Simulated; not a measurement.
# Ionisation energy and size from Zr³⁺ to Cd³⁺

How do ionisation energy and radius run along this set of elements? Each needs two runs, the species and its ion; the difference of their energies is the Δ-SCF value.

Program: a radial shooting solver on a logarithmic mesh, Libxc functionals. Level of theory: Dirac Kohn-Sham, PBE, spin-unpolarised, spherical densities, point nucleus; open shells fill j = l - 1/2 first. These are calculated values, not measurements, unless marked.

## Step 1: The system

- species: Zr³⁺, Nb³⁺, Mo³⁺, Tc³⁺, Ru³⁺, Rh³⁺, Pd³⁺, Ag³⁺, Cd³⁺
- runs: 18, each species and its next ion

## Step 2: Zr³⁺, [Kr] 4d1

The run's settings:

```text
Z 40
configuration [Kr] 4d1
relativity Dirac
functional pbe,pbe
spin unpolarised
j_filling energy
nucleus point
c 137.035999084
```

## Step 3: Zr⁴⁺, [Kr]

Input: that of step 2 with these lines changed.

```diff
@@ -1,3 +1,3 @@
 Z 40
-configuration [Kr] 4d1
+configuration [Kr]
 relativity Dirac
```

## Step 4: Nb³⁺, [Kr] 4d2

Input: that of step 3 with these lines changed.

```diff
@@ -1,3 +1,3 @@
-Z 40
-configuration [Kr]
+Z 41
+configuration [Kr] 4d2
 relativity Dirac
```

## Step 5: Nb⁴⁺, [Kr] 4d1

Input: that of step 4 with these lines changed.

```diff
@@ -1,3 +1,3 @@
 Z 41
-configuration [Kr] 4d2
+configuration [Kr] 4d1
 relativity Dirac
```

## Step 6: Mo³⁺, [Kr] 4d3

Input: that of step 5 with these lines changed.

```diff
@@ -1,3 +1,3 @@
-Z 41
-configuration [Kr] 4d1
+Z 42
+configuration [Kr] 4d3
 relativity Dirac
```

## Step 7: Mo⁴⁺, [Kr] 4d2

Input: that of step 6 with these lines changed.

```diff
@@ -1,3 +1,3 @@
 Z 42
-configuration [Kr] 4d3
+configuration [Kr] 4d2
 relativity Dirac
```

## Step 8: Tc³⁺, [Kr] 4d4

Input: that of step 7 with these lines changed.

```diff
@@ -1,3 +1,3 @@
-Z 42
-configuration [Kr] 4d2
+Z 43
+configuration [Kr] 4d4
 relativity Dirac
```

## Step 9: Tc⁴⁺, [Kr] 4d3

Input: that of step 8 with these lines changed.

```diff
@@ -1,3 +1,3 @@
 Z 43
-configuration [Kr] 4d4
+configuration [Kr] 4d3
 relativity Dirac
```

## Step 10: Ru³⁺, [Kr] 4d5

Input: that of step 9 with these lines changed.

```diff
@@ -1,3 +1,3 @@
-Z 43
-configuration [Kr] 4d3
+Z 44
+configuration [Kr] 4d5
 relativity Dirac
```

## Step 11: Ru⁴⁺, [Kr] 4d4

Input: that of step 10 with these lines changed.

```diff
@@ -1,3 +1,3 @@
 Z 44
-configuration [Kr] 4d5
+configuration [Kr] 4d4
 relativity Dirac
```

## Step 12: Rh³⁺, [Kr] 4d6

Input: that of step 11 with these lines changed.

```diff
@@ -1,3 +1,3 @@
-Z 44
-configuration [Kr] 4d4
+Z 45
+configuration [Kr] 4d6
 relativity Dirac
```

## Step 13: Rh⁴⁺, [Kr] 4d5

Input: that of step 12 with these lines changed.

```diff
@@ -1,3 +1,3 @@
 Z 45
-configuration [Kr] 4d6
+configuration [Kr] 4d5
 relativity Dirac
```

## Step 14: Pd³⁺, [Kr] 4d7

Input: that of step 13 with these lines changed.

```diff
@@ -1,3 +1,3 @@
-Z 45
-configuration [Kr] 4d5
+Z 46
+configuration [Kr] 4d7
 relativity Dirac
```

## Step 15: Pd⁴⁺, [Kr] 4d6

Input: that of step 14 with these lines changed.

```diff
@@ -1,3 +1,3 @@
 Z 46
-configuration [Kr] 4d7
+configuration [Kr] 4d6
 relativity Dirac
```

## Step 16: Ag³⁺, [Kr] 4d8

Input: that of step 15 with these lines changed.

```diff
@@ -1,3 +1,3 @@
-Z 46
-configuration [Kr] 4d6
+Z 47
+configuration [Kr] 4d8
 relativity Dirac
```

## Step 17: Ag⁴⁺, [Kr] 4d7

Input: that of step 16 with these lines changed.

```diff
@@ -1,3 +1,3 @@
 Z 47
-configuration [Kr] 4d8
+configuration [Kr] 4d7
 relativity Dirac
```

## Step 18: Cd³⁺, [Kr] 4d9

Input: that of step 17 with these lines changed.

```diff
@@ -1,3 +1,3 @@
-Z 47
-configuration [Kr] 4d7
+Z 48
+configuration [Kr] 4d9
 relativity Dirac
```

## Step 19: Cd⁴⁺, [Kr] 4d8

Input: that of step 18 with these lines changed.

```diff
@@ -1,3 +1,3 @@
 Z 48
-configuration [Kr] 4d9
+configuration [Kr] 4d8
 relativity Dirac
```

Q: Predict the outcome of this session. Wanted: for each run, species; configuration; Δ-SCF; NIST; −ε(HOMO); its level; widest level; its <r>.

The runs gave:

```csv
species,configuration,Δ-SCF (eV),NIST (eV),−ε(HOMO) (eV),its level,widest level,its <r> (bohr)
Zr³⁺,[Kr] 4d1,34.325,34.418 (exp.),28.291,4d3/2,4d3/2,1.83
Nb³⁺,[Kr] 4d2,37.020,37.61 (exp.),30.689,4d3/2,4d3/2,1.71
Mo³⁺,[Kr] 4d3,39.625,40.3 (semi-emp.),33.005,4d3/2,4d3/2,1.60
Tc³⁺,[Kr] 4d4,42.164,41 (theory),35.259,4d3/2,4d3/2,1.51
Ru³⁺,[Kr] 4d5,44.236,45 (theory),37.093,4d5/2,4d5/2,1.45
Rh³⁺,[Kr] 4d6,46.651,42 (theory),39.233,4d5/2,4d5/2,1.37
Pd³⁺,[Kr] 4d7,49.029,46 (theory),41.341,4d5/2,4d5/2,1.31
Ag³⁺,[Kr] 4d8,51.378,49 (theory),43.421,4d5/2,4d5/2,1.25
Cd³⁺,[Kr] 4d9,53.701,51 (theory),45.480,4d5/2,4d5/2,1.20
```

Reference values: NIST Atomic Spectra Database (exp. measured, semi-emp. semi-empirical, theory a theoretical value adopted there). By these runs, which need not match the measured order, Cd³⁺ holds its electron most tightly (53.701 eV) and Zr³⁺ least (34.325 eV); the widest outer orbital is the 4d3/2 of Zr³⁺. Against the measured or semi-empirical entries the Δ-SCF values err by -1.2 % on average (signed), at worst -1.7 % (Mo³⁺). Spin polarisation and multiplet splitting are left out, so open shells lie too high by an amount that depends on their filling.

**Sources of the measured values.**

NIST Atomic Spectra Database reports: ionisation energy of Zr³⁺ 34.4184 eV; ionisation energy of Nb³⁺ 37.611 ± 0.022 eV.

Cost: 18 timed runs behind this took 0.14 to 0.16 s of wall time each (median 0.16 s), on one thread (processor not recorded).
